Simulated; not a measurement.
# Te5P: one candidate of a structure search

Where does this trial cell of Te5P go when cell and atoms are let free?

Program: an electronic-structure code. Level of theory: DFT PBE, scalar-relativistic, plane waves, PAW. These are calculated values, not measurements.

1 further run of the same task is left out (it didn't finish).

## (1) The structure to begin with

It takes space group F-43m (No. 216, cubic). The conventional cell has a = 9.119 Å, b = 9.119 Å, c = 9.119 Å, α = 90.00°, β = 90.00°, γ = 90.00°. Around Te (site symmetry -43m) lie 12 Te at 3.78 Å and 4 P at 3.95 Å. Te (site symmetry 3m) is surrounded by 6 Te at 3.20 to 3.25 Å. Around P (site symmetry -43m) lie 16 Te at 3.78 to 3.95 Å.

As a file:

```xyz
6
Lattice="0.0000 4.5595 4.5595 4.5595 0.0000 4.5595 4.5595 4.5595 0.0000" Properties=species:S:1:pos:R:3 pbc="T T T"
Te    6.8392    6.8392    6.8392
Te    5.6912    5.6912    3.4277
Te    5.6912    3.4277    5.6912
Te    3.4277    3.4277    3.4277
Te    3.4277    5.6912    5.6912
P     0.0000    0.0000    0.0000
```

The cell is invented: species swapped into a database cell of ZrCu5 (F-43m, No. 216), with P on the Zr sites and Te on the Cu sites. Its size is a rough estimate.

## (2) The guess as it stands, on a coarse mesh

The input, input.yaml:

```yaml
crystal:
  lattice:
    - [0.0, 4.559464, 4.559464]
    - [4.559464, 0.0, 4.559464]
    - [4.559464, 4.559464, 0.0]
  atoms:
    - { symbol: Te, position: [0.75, 0.75, 0.75] }
    - { symbol: Te, position: [0.37588916, 0.37588916, 0.87233251] }
    - { symbol: Te, position: [0.37588916, 0.87233251, 0.37588916] }
    - { symbol: Te, position: [0.37588916, 0.37588916, 0.37588916] }
    - { symbol: Te, position: [0.87233251, 0.37588916, 0.37588916] }
    - { symbol: P, position: [0.0, 0.0, 0.0] }
basis:
  ecutwfc: 420
kpoints:
  mp_grid: { grid: [4, 4, 4] }
hamiltonian:
  xc: pbe
scf:
  occupations: { method: gaussian, width: 0.1 }
  lower_state_search: "off"
output:
  forces: true
  stress: true
  eigenvalues: true
```

Run with:

```
$ dft run input.yaml --threads 1 --pin off --max-ram 2560MiB --backend cpu --events-out ev --progress --plain --runs-dir out
```

What it wrote, cut to the lines that bear on the results:

```text
Warning: RAYON_NUM_THREADS=1 ignored (pool sized by the plan → 1); use --threads N
[...]
Pseudopotentials: kind: paw
Pseudopotential: Te, paw, valence charge 16, recommended cutoff 420 eV (normal), Te.paw
Pseudopotential: P, paw, valence charge 5, recommended cutoff 420 eV (normal), P.paw
Functional definition: PBE
[...]
Crystal: 6 atoms, lattice volume = 189.571 Å³
Basis set: ecut = 420 eV, 3719 PW (Γ), exchange–correlation on 90×90×90 points (8 copies of the dense FFT grid, shifted against one another)
Bands: 51, of which v1, the nominal top of the filled ones, is band 43 counted from 1 (42 counted from 0)
Symmetry: 24 space group operations
Space group: F-43m (ITA 216), of the structure as read, at distance tolerance 5.7e-5 Å
[...]
SCF converged after 7 iterations
Free energy (F): -35649.941187 eV
[...]
E sigma→0 (E₀):  -35649.912224 eV
Entropy (-TS):   -0.057926 eV (-9.654 meV/atom)
Fermi energy:    8.311951 eV
[...]
--- Forces (eV/Å), atoms counted from 1 ---
  atom   1  Te    -0.00000000     0.00000000     0.00000000
  atom   2  Te    -0.00197201    -0.00197201     0.00197201
  atom   3  Te    -0.00197201     0.00197201    -0.00197201
  atom   4  Te     0.00197201     0.00197201     0.00197201
  atom   5  Te     0.00197201    -0.00197201    -0.00197201
  atom   6  P      0.00000000     0.00000000    -0.00000000
[...]
--- Stress (GPa, compression-positive) ---
       -3.317238       0.000000       0.000000
       -0.000000      -3.317238      -0.000000
        0.000000      -0.000000      -3.317238
  P = ⅓ Tr σ = -3.3172 GPa (-33.172 kbar)
--- Band table (eV; the first three rows and the last of 8) ---
[...]
```

Run time: 9.7 s. Hardware: 1 thread of Arm Neoverse N1, shared host; peak memory 0.42 GiB.

Read-out: pressure -3.3 GPa, largest force 0.00 eV/Å, gap on this mesh none (metal). The relaxation goes to the converged mesh at once.

(Continued in part 2 of 3.)
